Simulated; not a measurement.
# MgI2: further runs on a relaxed guess, part 2 of 3

The task, for MgI2: see whether it has a gap, which orbitals make up the states near it and how charge is shared, tighten the relaxation, test it by its phonons and locate the band edges and the effective masses.

DFT PBE, scalar-relativistic, plane waves, PAW. The steps go on from the part before.

## (4) Tight relaxation for the response runs, on the response runs' mesh and smearing

Input file input.yaml:

```yaml
crystal:
  lattice:
    - [4.4018165379, 0.0, 0.0]
    - [0.0, 4.4018165379, 0.0]
    - [0.0, 0.0, 29.93451808]
  atoms:
    - { symbol: Mg, position: [0.5, 0.5, 0.3006562516] }
    - { symbol: I, position: [0.0, 0.5, 0.3568091179] }
    - { symbol: I, position: [0.5, 0.0, 0.2445033853] }
  periodic: [true, true, false]
basis:
  ecutwfc: 420
kpoints:
  mp_grid: { grid: [6, 6, 1] }
hamiltonian:
  xc: pbe
scf:
  occupations: { method: fixed }
output:
  forces: true
  stress: true
  eigenvalues: true
relax:
  adjacent_minimum: "off"
  f_tol: 0.001
  max_steps: 60
  cell: { stress_2d_tol: 0.005 }
```

Command:

```
dft run input.yaml --threads 1 --pin off --max-ram 2048MiB --backend cpu --events-out ev --progress --plain --runs-dir out
```

What it wrote:

```text
Warning: RAYON_NUM_THREADS=1 ignored (pool sized by the plan → 1); use --threads N
Engine: dft, x86_64-unknown-linux-gnu
Pseudopotentials: kind: paw
Pseudopotential: Mg, paw, valence charge 10, recommended cutoff 420 eV (normal), Mg.paw
Pseudopotential: I, paw, valence charge 17, recommended cutoff 420 eV (normal), I.paw
Functional definition: PBE
  parameter kappa = 0.804
  parameter beta = 0.06672455060314922
  exchange = pbe_x(kappa = kappa, mu = beta*pi^2/3)
  correlation = pbe_c(beta = beta)
Crystal: 3 atoms, lattice volume = 580.011 Å³
Basis set: ecut = 420 eV, 11437 PW (Γ), exchange–correlation on 60×60×432 points (8 copies of the dense FFT grid, shifted against one another)
Bands: 27, of which v1, the nominal top of the filled ones, is band 22 counted from 1 (21 counted from 0)
Symmetry: 8 space group operations
Space group: P-4m2 (ITA 115), of the structure as read, at distance tolerance 8.3e-5 Å
k-points: 10 of 36
Non-local potential: Mg, projectors of the file, l = 0: 3, l = 1: 2, l = 2: 1
Non-local potential: I, projectors of the file, l = 0: 2, l = 1: 2, l = 2: 2, l = 3: 2
PAW form: soft (Blöchl's): semilocal exchange-correlation on the pseudo side does not see the compensation charge
PAW one-centre angular grid: Mg, 110 points (default); XC on 64 Gauss nodes
PAW one-centre angular grid: I, 590 points (default); XC on 64 Gauss nodes
Initial density: superposition of atomic densities (neutral atoms: chi_scale 0, normalization atom), corrected by the library's trained network
Initial wavefunctions: pseudopotential atomic-orbital guess
Functional: x = pbe(κ = 0.804, μ = 0.2195149727645171), c = pbe(β = 0.06672455060314922)
SCF iter   1: F=—  HF=-16952.693596 eV  |F-HF|=—  |Δ(HF+E_count)|=         —  Δρ=3.44e-4  dr2=9.20e-4  ethr=1.77e-3  ⟨swp⟩=9.0  Hψ=1415  notcnv=0  defer=26
preconditioner: auto → Resta (q_TF=auto, 1.775 Å⁻¹)  ε∞=1.4  [insulator: Δε(μ)=3.581 eV  Ē_g=9.722 eV  n_scr=60 (ndim 8)  ℏωp=6.2 eV  f_vac=0.768  ε∞_Penn≈1.4  vacuum switching on, ρ_ref=6.9e-3 e/Å³]
SCF iter   2: F=—  HF=-16952.692569 eV  |F-HF|=—  |Δ(HF+E_count)|=   1.03e-3  Δρ=1.68e-4  dr2=3.74e-4  ethr=2.09e-6  ⟨swp⟩=5.1  Hψ=798  notcnv=0  defer=30
SCF iter   3: F=—  HF=-16952.692863 eV  |F-HF|=—  |Δ(HF+E_count)|=   2.94e-4  Δρ=8.50e-5  dr2=6.04e-5  ethr=8.50e-7  ⟨swp⟩=4.2  Hψ=572  notcnv=0  defer=30
SCF iter   4: F=—  HF=-16952.692978 eV  |F-HF|=—  |Δ(HF+E_count)|=   1.15e-4  Δρ=2.82e-5  dr2=5.83e-6  ethr=1.37e-7  ⟨swp⟩=3.0  Hψ=540  notcnv=0  defer=30
SCF iter   5: F=—  HF=-16952.692995 eV  |F-HF|=—  |Δ(HF+E_count)|=   1.65e-5  Δρ=8.64e-6  dr2=4.15e-7  ethr=1.32e-8  ⟨swp⟩=2.1  Hψ=336  notcnv=0  defer=30
iter 6 did not close the SCF: its close was put off until two iterations running show no level that it waits for move by more than its bar (scf_convergence_deferred on its scf_iter line)
SCF iter   6: F=-16952.692996 eV  HF=-16952.692996 eV  |F-HF|=6.04e-8  |Δ(HF+E_count)|=   1.01e-6  Δρ=1.65e-6  dr2=2.05e-8  ethr=2.27e-10  ⟨swp⟩=29.3  Hψ=2316  notcnv=0
iter 7 did not close the SCF: its close was put off until two iterations running show no level that it waits for move by more than its bar (scf_convergence_deferred on its scf_iter line)
SCF iter   7: F=-16952.692996 eV  HF=-16952.692996 eV  |F-HF|=1.17e-8  |Δ(HF+E_count)|=   5.75e-8  Δρ=3.87e-7  dr2=1.58e-9  ethr=4.66e-11  ⟨swp⟩=6.2  Hψ=1029  notcnv=0
SCF iter   8: F=-16952.692996 eV  HF=-16952.692996 eV  |F-HF|=4.80e-10  |Δ(HF+E_count)|=   1.19e-8  Δρ=6.18e-8  dr2=1.79e-11  ethr=3.59e-12  ⟨swp⟩=5.1  Hψ=848  notcnv=0
SCF 1 converged in 8 iterations: F = -16952.692996 eV  dr2 = 1.79e-11
relax step   1: F+E_penalty+E_count = -16952.69299596 eV  Δ(F+E_penalty+E_count) = +0.000e0 eV  max|allowed force component| = 3.942e-3 eV/Å  Δτ_max = 0.0000 Å  P = -0.013 N/m  Ω = 580.011 Å³  fix = [c, alpha, beta]  reactions: c +0.000 N/m  (8 SCF iters, dr2 threshold 1.00e-7 eV, accepted)
Crystal: 3 atoms, lattice volume = 579.651 Å³
Initial density: handed on by an earlier stage of this run
Initial wavefunctions: those handed on with the density
iter 1 solved again at ethr=1.76e-8 eV; its pass at ethr=3.10e-3 eV (dr2=7.73e-6 eV) is discarded
SCF iter   1: F=—  HF=-16952.692994 eV  |F-HF|=—  |Δ(HF+E_count)|=         —  Δρ=3.13e-5  dr2=6.10e-6  ethr=1.76e-8  ⟨swp⟩=3.0  Hψ=1226  notcnv=0  defer=30
preconditioner: auto → Resta (q_TF=auto, 1.775 Å⁻¹)  ε∞=1.4  [insulator: Δε(μ)=3.571 eV  Ē_g=9.646 eV  n_scr=60 (ndim 8)  ℏωp=6.2 eV  f_vac=0.768  ε∞_Penn≈1.4  vacuum switching on, ρ_ref=6.7e-3 e/Å³]
SCF iter   2: F=—  HF=-16952.693001 eV  |F-HF|=—  |Δ(HF+E_count)|=   6.52e-6  Δρ=1.45e-5  dr2=8.70e-7  ethr=1.39e-8  ⟨swp⟩=2.4  Hψ=356  notcnv=0  defer=29
SCF iter   3: F=—  HF=-16952.693017 eV  |F-HF|=—  |Δ(HF+E_count)|=   1.64e-5  Δρ=7.16e-6  dr2=1.96e-7  ethr=1.98e-9  ⟨swp⟩=2.9  Hψ=420  notcnv=0  defer=28
SCF iter   4: F=—  HF=-16952.693017 eV  |F-HF|=—  |Δ(HF+E_count)|=   2.08e-8  Δρ=7.41e-7  dr2=2.72e-9  ethr=4.46e-10  ⟨swp⟩=2.0  Hψ=319  notcnv=0  defer=28
SCF iter   5: F=-16952.693017 eV  HF=-16952.693017 eV  |F-HF|=5.46e-10  |Δ(HF+E_count)|=   4.80e-9  Δρ=1.69e-7  dr2=1.82e-10  ethr=2.21e-12  ⟨swp⟩=14.5  Hψ=1750  notcnv=0
SCF 2 converged in 5 iterations: F = -16952.693017 eV  dr2 = 1.82e-10
relax step   2: F+E_penalty+E_count = -16952.69301739 eV  Δ(F+E_penalty+E_count) = -2.143e-5 eV  max|allowed force component| = 1.321e-3 eV/Å  Δτ_max = 0.0019 Å  P = -0.017 N/m  Ω = 579.651 Å³  energy of the carried Pulay correction = +5.190e-6 eV  fix = [c, alpha, beta]  reactions: c -0.000 N/m  (5 SCF iters, dr2 threshold 9.71e-10 eV, accepted)
Crystal: 3 atoms, lattice volume = 579.194 Å³
Basis set: ecut = 420 eV, 11421 PW (Γ), exchange–correlation on 60×60×432 points (8 copies of the dense FFT grid, shifted against one another)
iter 1 solved again at ethr=7.47e-9 eV; its pass at ethr=3.10e-3 eV (dr2=3.29e-6 eV) is discarded
SCF iter   1: F=—  HF=-16952.693030 eV  |F-HF|=—  |Δ(HF+E_count)|=         —  Δρ=1.78e-5  dr2=1.74e-6  ethr=7.47e-9  ⟨swp⟩=3.9  Hψ=1395  notcnv=0  defer=30
preconditioner: auto → Resta (q_TF=auto, 1.776 Å⁻¹)  ε∞=1.4  [insulator: Δε(μ)=3.570 eV  Ē_g=9.646 eV  n_scr=60 (ndim 8)  ℏωp=6.2 eV  f_vac=0.768  ε∞_Penn≈1.4  vacuum switching on, ρ_ref=6.7e-3 e/Å³]
SCF iter   2: F=—  HF=-16952.693034 eV  |F-HF|=—  |Δ(HF+E_count)|=   4.25e-6  Δρ=8.67e-6  dr2=3.28e-7  ethr=3.94e-9  ⟨swp⟩=2.0  Hψ=317  notcnv=0  defer=30
SCF iter   3: F=—  HF=-16952.693034 eV  |F-HF|=—  |Δ(HF+E_count)|=   3.78e-8  Δρ=3.16e-6  dr2=1.03e-7  ethr=7.46e-10  ⟨swp⟩=3.3  Hψ=510  notcnv=0  defer=30
SCF iter   4: F=—  HF=-16952.693034 eV  |F-HF|=—  |Δ(HF+E_count)|=   4.81e-9  Δρ=6.44e-7  dr2=1.97e-9  ethr=2.33e-10  ⟨swp⟩=3.3  Hψ=512  notcnv=0  defer=30
SCF iter   5: F=-16952.693034 eV  HF=-16952.693034 eV  |F-HF|=1.78e-10  |Δ(HF+E_count)|=   3.94e-9  Δρ=1.21e-7  dr2=7.54e-11  ethr=1.00e-12  ⟨swp⟩=14.4  Hψ=1826  notcnv=0
SCF 3 converged in 5 iterations: F = -16952.693034 eV  dr2 = 7.54e-11
relax step   3: F+E_penalty+E_count = -16952.69303395 eV  Δ(F+E_penalty+E_count) = -1.656e-5 eV  max|allowed force component| = 2.523e-3 eV/Å  Δτ_max = 0.0011 Å  P = -0.013 N/m  Ω = 579.194 Å³  energy of the carried Pulay correction = +1.177e-5 eV  fix = [c, alpha, beta]  reactions: c -0.000 N/m  (5 SCF iters, dr2 threshold 3.99e-10 eV, accepted)
Crystal: 3 atoms, lattice volume = 578.708 Å³
iter 1 solved again at ethr=4.15e-9 eV; its pass at ethr=3.10e-3 eV (dr2=1.83e-6 eV) is discarded
SCF iter   1: F=—  HF=-16952.693044 eV  |F-HF|=—  |Δ(HF+E_count)|=         —  Δρ=8.09e-6  dr2=8.59e-7  ethr=4.15e-9  ⟨swp⟩=4.5  Hψ=1441  notcnv=0  defer=10
preconditioner: auto → Resta (q_TF=auto, 1.776 Å⁻¹)  ε∞=1.4  [insulator: Δε(μ)=3.572 eV  Ē_g=9.648 eV  n_scr=60 (ndim 8)  ℏωp=6.2 eV  f_vac=0.768  ε∞_Penn≈1.4  vacuum switching on, ρ_ref=6.8e-3 e/Å³]
SCF iter   2: F=—  HF=-16952.693048 eV  |F-HF|=—  |Δ(HF+E_count)|=   3.71e-6  Δρ=4.03e-6  dr2=1.63e-7  ethr=1.95e-9  ⟨swp⟩=3.0  Hψ=502  notcnv=0  defer=10
SCF iter   3: F=—  HF=-16952.693048 eV  |F-HF|=—  |Δ(HF+E_count)|=   1.38e-8  Δρ=1.91e-6  dr2=3.06e-8  ethr=3.71e-10  ⟨swp⟩=2.7  Hψ=466  notcnv=0  defer=10
SCF iter   4: F=—  HF=-16952.693048 eV  |F-HF|=—  |Δ(HF+E_count)|=   1.47e-8  Δρ=3.82e-7  dr2=9.81e-10  ethr=6.95e-11  ⟨swp⟩=2.5  Hψ=366  notcnv=0  defer=10
iter 5 did not close the SCF: its close was put off until two iterations running show no level that it waits for move by more than its bar (scf_convergence_deferred on its scf_iter line)
SCF iter   5: F=-16952.693048 eV  HF=-16952.693048 eV  |F-HF|=7.28e-12  |Δ(HF+E_count)|=   1.91e-9  Δρ=5.40e-8  dr2=1.41e-11  ethr=1.00e-12  ⟨swp⟩=12.8  Hψ=1673  notcnv=0
iter 6 did not close the SCF: its close was put off until two iterations running show no level that it waits for move by more than its bar (scf_convergence_deferred on its scf_iter line)
SCF iter   6: F=-16952.693048 eV  HF=-16952.693048 eV  |F-HF|=8.00e-11  |Δ(HF+E_count)|=  3.64e-11  Δρ=1.26e-8  dr2=7.02e-13  ethr=1.00e-12  ⟨swp⟩=3.0  Hψ=841  notcnv=0
SCF iter   7: F=-16952.693048 eV  HF=-16952.693048 eV  |F-HF|=1.46e-11  |Δ(HF+E_count)|=  2.18e-11  Δρ=3.00e-9  dr2=7.23e-14  ethr=1.00e-12  ⟨swp⟩=2.0  Hψ=647  notcnv=0
SCF 4 converged in 7 iterations: F = -16952.693048 eV  dr2 = 7.23e-14
relax step   4: F+E_penalty+E_count = -16952.69304799 eV  Δ(F+E_penalty+E_count) = -1.404e-5 eV  max|allowed force component| = 2.008e-4 eV/Å  Δτ_max = 0.0002 Å  P = -0.002 N/m  Ω = 578.708 Å³  energy of the carried Pulay correction = +1.879e-5 eV  fix = [c, alpha, beta]  reactions: c -0.000 N/m  (7 SCF iters, dr2 threshold 3.98e-10 eV, accepted)
Initial wavefunctions: pseudopotential atomic-orbital guess (no wavefunctions were taken with the density)
iter 1 solved again at ethr=1.00e-6 eV; its pass at ethr=3.10e-3 eV (dr2=4.40e-4 eV) is discarded
SCF iter   1: F=—  HF=-16952.693013 eV  |F-HF|=—  |Δ(HF+E_count)|=         —  Δρ=1.54e-6  dr2=1.11e-8  ethr=1.00e-6  ⟨swp⟩=5.5  Hψ=2272  notcnv=0  defer=30
eigensolver tolerance schedule: the retry pair's looser diagonalisation over-reported the residual by 39709.39 of it (diagonalisation noise at an unbounded share of the residual, at the tolerance the schedule requests for it); recorded, not acted on — ethr = c·dr2/N_el stays at c = 1.0e-1
preconditioner: auto → Resta (q_TF=auto, 1.776 Å⁻¹)  ε∞=1.4  [insulator: Δε(μ)=3.572 eV  Ē_g=9.736 eV  n_scr=60 (ndim 8)  ℏωp=6.2 eV  f_vac=0.768  ε∞_Penn≈1.4  vacuum switching on, ρ_ref=6.9e-3 e/Å³]
SCF iter   2: F=—  HF=-16952.693032 eV  |F-HF|=—  |Δ(HF+E_count)|=   1.86e-5  Δρ=7.72e-7  dr2=5.15e-9  ethr=2.52e-11  ⟨swp⟩=5.1  Hψ=833  notcnv=0  defer=30
SCF iter   3: F=—  HF=-16952.693032 eV  |F-HF|=—  |Δ(HF+E_count)|=  9.09e-10  Δρ=4.58e-7  dr2=1.45e-9  ethr=1.17e-11  ⟨swp⟩=2.0  Hψ=313  notcnv=0  defer=30
SCF iter   4: F=—  HF=-16952.693032 eV  |F-HF|=—  |Δ(HF+E_count)|=  2.40e-10  Δρ=1.11e-7  dr2=5.77e-11  ethr=3.30e-12  ⟨swp⟩=2.2  Hψ=342  notcnv=0  defer=30
SCF iter   5: F=—  HF=-16952.693032 eV  |F-HF|=—  |Δ(HF+E_count)|=  3.64e-12  Δρ=4.33e-8  dr2=2.16e-11  ethr=1.31e-13 (applied; sched 1.00e-12)  ⟨swp⟩=4.0  Hψ=535  notcnv=0  defer=30
SCF iter   6: F=—  HF=-16952.693032 eV  |F-HF|=—  |Δ(HF+E_count)|=  1.82e-11  Δρ=1.41e-8  dr2=1.90e-12  ethr=4.90e-14 (applied; sched 1.00e-12)  ⟨swp⟩=3.1  Hψ=522  notcnv=0  defer=30
SCF iter   7: F=—  HF=-16952.693032 eV  |F-HF|=—  |Δ(HF+E_count)|=  2.18e-11  Δρ=5.91e-9  dr2=2.06e-13  ethr=4.31e-15 (applied; sched 1.00e-12)  ⟨swp⟩=2.2  Hψ=344  notcnv=0  defer=30
SCF iter   8: F=-16952.693032 eV  HF=-16952.693032 eV  |F-HF|=4.37e-11  |Δ(HF+E_count)|=    0.00e0  Δρ=2.50e-9  dr2=4.12e-14  ethr=1.00e-12  ⟨swp⟩=27.1  Hψ=2134  notcnv=0
SCF 5 converged in 8 iterations: F = -16952.693032 eV  dr2 = 4.12e-14
relax step   5: F+E_penalty+E_count = -16952.69303187 eV  Δ(F+E_penalty+E_count) = +1.612e-5 eV  max|allowed force component| = 2.038e-4 eV/Å  Δτ_max = 0.0000 Å  P = -0.002 N/m  Ω = 578.708 Å³  fix = [c, alpha, beta]  reactions: c -0.000 N/m  stress off target by 1.78e-3 N/m on what of the cell is left free  SCF on the basis re-selected at this cell (its energy is not comparable with the rows above)  (8 SCF iters)
basis re-selected at this cell: Δ(F+E_penalty+E_count) = +1.612e-5 eV, ΔP = +0.000 N/m vs the last step (what re-selecting the basis moved, of the pressure what is left beyond the Pulay correction that the steps carried, after the strain that the cell walked since its last selection, with what the two solves' SCF thresholds leave and, on support functions, any second-order correction that the steps lacked; it is no measure of the basis error at this ecutwfc). This SCF's stress stands 1.78e-3 N/m from its target on what of the cell is left free (relax.cell.stress_2d_tol is 5.00e-3 N/m) and its largest allowed force component is 2.04e-4 eV/Å (relax.f_tol is 1.00e-3 eV/Å): within both
SCF converged after 8 iterations
Free energy (F): -16952.693032 eV
Harris-Foulkes:  -16952.693032 eV  (|F-HF|=4.37e-11)
Internal energy: -16952.693032 eV  (E = F + TS)
E sigma→0 (E₀):  -16952.693032 eV
Fermi energy:    -6.395150 eV
--- Per-component energies (eV) ---
  E_band       = -1612.474214
  E_kinetic    = 452.046647
  E_local      = -57842.436086  (includes V_loc(G=0)·N_el)
  E_nonlocal   = -85.127862
  E_hartree    = 28510.146671
  E_xc         = -283.978228
  E_vxc        = -293.003428  (∫ρ·V_xc dr)
  E_paw        = -9926.611215  (= ΣΔE_a)
  E_vpaw       = -864.246784  (= ΣTr[D̂ρ^β])
  E_aug_tail   = -0.000020  (compensation charges beyond the density's cutoff)
  E_ewald      = 22223.267062
  E_smearing   = -0.000000  (= −TS)
  E_closure    = -0.000000  (closes the sum)
  Σ components = -16952.693032   (vs F -16952.693032, Δ=0.00e0)
--- Forces (eV/Å), atoms counted from 1 ---
  atom   1  Mg    -0.00000000     0.00000000     0.00000000
  atom   2  I      0.00000000    -0.00000000     0.00020380
  atom   3  I      0.00000000    -0.00000000    -0.00020380
  max |Σ_I F_I| component: 1.02e-16 eV/Å
--- 2D stress c σ (N/m, compression-positive) ---
       -0.001778       0.000000       0.000000
        0.000000      -0.001778      -0.000000
        0.000000      -0.000000      -0.000000
  P = ½ c Tr σ = -0.0018 N/m
--- Band table (eV; the first three rows and the last of 10) ---
  k-point 0: bands = ["-81.5224", "-49.8911", "-49.8911", "-49.8906", "-49.8902", "-49.8250", "-49.8249", "-49.7905", "-49.7905", "-49.7807", "-49.7805", "-48.2797", "-48.2739", "-48.2739", "-17.8056", "-17.5235", "-8.7528", "-7.5479", "-7.5479", "-7.2841", "-6.5491", "-6.5491", "-2.8230", "-2.0771", "-0.6148 (-0.6156°)", "-0.4597", "0.1298"]
  k-point 1: bands = ["-81.5224", "-49.8911", "-49.8911", "-49.8905", "-49.8902", "-49.8250", "-49.8249", "-49.7905", "-49.7905", "-49.7807", "-49.7805", "-48.2796", "-48.2742", "-48.2739", "-17.7535", "-17.5048", "-8.7842", "-7.9927", "-7.5028", "-7.2952", "-6.8439", "-6.5117", "-2.4502", "-1.4997 (-1.4997°)", "-0.5509 (-0.5515°)", "-0.2315", "0.3619"]
  k-point 2: bands = ["-81.5224", "-49.8911", "-49.8910", "-49.8903", "-49.8900", "-49.8250", "-49.8250", "-49.7906", "-49.7905", "-49.7807", "-49.7804", "-48.2796", "-48.2746", "-48.2739", "-17.6341", "-17.4775", "-9.1910", "-8.2445", "-7.5576", "-7.4085", "-7.1162", "-6.4347", "-2.1805", "-0.7121 (-0.7121°)", "-0.4652 (-0.4652°)", "0.3127", "0.6542"]
  k-point 9: bands = ["-81.5224", "-49.8910", "-49.8905", "-49.8899", "-49.8899", "-49.8251", "-49.8251", "-49.7906", "-49.7905", "-49.7804", "-49.7804", "-48.2794", "-48.2748", "-48.2748", "-17.3750", "-17.3750", "-9.5273", "-8.4659", "-7.8557", "-7.5932", "-7.5932", "-7.2349", "-1.6505", "-1.6505", "-1.6247", "0.2438", "1.7782"]
  ° read free of the cell's end (the report's vacuum.weakly_bound_levels)
--- Relaxed structure (4 steps of the walk, 4 accepted, 1 SCFs on fresh bases) ---
  F+E_penalty+E_count = -16952.69303187 eV   max|allowed force component| = 2.038e-4 eV/Å   (the final SCF, on the basis selected at the relaxed cell)
  cell:  # Å, volume = 578.7080 Å³
    - [4.396869712373426, 0.0, 3.005886250170383e-128]
    - [0.0, 4.396869712373426, 0.0]
    - [2.0441505348397794e-127, 0.0, 29.93451808]
  atoms:
    - { symbol: Mg, position: [0.5, 0.5, 0.3006562516] }
    - { symbol: I, position: [8.400561274598695e-33, 0.5, 0.3569146745980373] }
    - { symbol: I, position: [0.5, 0.0, 0.2443978286019626] }
```

Run time: 70 s. Hardware: 1 thread of Intel Xeon Platinum 8488C (Sapphire Rapids), shared host; peak memory 0.67 GiB.

Step by step:

```
step  energy from step 1 (eV/cell)  largest force component (eV/Å)  area (Å²)
   1                        0.0000                          0.0039     19.376
   2                        0.0000                          0.0013     19.364
   3                        0.0000                          0.0025     19.349
   4                       -0.0001                          0.0002     19.332
   5                        0.0000                          0.0002     19.332
```

Step 1 is the start. The plane-wave basis is chosen anew at step 5, where the geometry repeats and the energy can jump.

```
                                                before           after
                                 a (Å)           4.402           4.397
                                 b (Å)           4.402           4.397
                                 γ (°)            90.0            90.0
                        area (Å²/atom)            6.46            6.44
thickness between outermost nuclei (Å)            3.36            3.37
                 shortest distance (Å)           2.769           2.769
                           layer group  p-4m2 (No. 59)  p-4m2 (No. 59)
```

## (5) Changed: mp_grid.grid [8, 8, 1]

Input file input.yaml:

```yaml
crystal:
  lattice:
    - [4.3968697124, 0.0, 0.0]
    - [0.0, 4.3968697124, 0.0]
    - [0.0, 0.0, 29.93451808]
  atoms:
    - { symbol: Mg, position: [0.5, 0.5, 0.3006562516] }
    - { symbol: I, position: [0.0, 0.5, 0.3569146746] }
    - { symbol: I, position: [0.5, 0.0, 0.2443978286] }
  periodic: [true, true, false]
basis:
  ecutwfc: 420
kpoints:
  mp_grid: { grid: [8, 8, 1] }
hamiltonian:
  xc: pbe
scf:
  occupations: { method: fixed }
output:
  forces: true
  eigenvalues: true
  stress: true
```

Command:

```
dft run input.yaml --threads 1 --pin off --max-ram 2048MiB --backend cpu --events-out ev --progress --plain --runs-dir out
```

What it wrote (excerpt; [...] marks lines left out):

```text
Warning: RAYON_NUM_THREADS=1 ignored (pool sized by the plan → 1); use --threads N
[...]
Pseudopotentials: kind: paw
Pseudopotential: Mg, paw, valence charge 10, recommended cutoff 420 eV (normal), Mg.paw
Pseudopotential: I, paw, valence charge 17, recommended cutoff 420 eV (normal), I.paw
Functional definition: PBE
[...]
Crystal: 3 atoms, lattice volume = 578.708 Å³
[...]
--- Forces (eV/Å), atoms counted from 1 ---
  atom   1  Mg     0.00000000     0.00000000     0.00000000
  atom   2  I      0.00000000     0.00000000     0.00034624
  atom   3  I      0.00000000     0.00000000    -0.00034624
[...]
--- 2D stress c σ (N/m, compression-positive) ---
       -0.003387       0.000000       0.000000
        0.000000      -0.003387       0.000000
        0.000000       0.000000       0.000000
  P = ½ c Tr σ = -0.0034 N/m
--- Band table (eV; the first three rows and the last of 15) ---
[...]
  ° read free of the cell's end (the report's vacuum.weakly_bound_levels)
```

It took 17 s on 1 thread of Intel Xeon Platinum 8488C (Sapphire Rapids), shared host; peak memory 0.66 GiB.

```
    run     ending  energy change  gap (eV)  force (eV/Å)  cycles  time
 step 4  converged              0      3.57          0.00      33  70 s
variant  converged  -0.1 meV/atom      3.57          0.00       6  17 s
```

Changing the k-point mesh hardly moves the energy: -0.1 meV/atom.

(Part 2 of 3 ends here.)
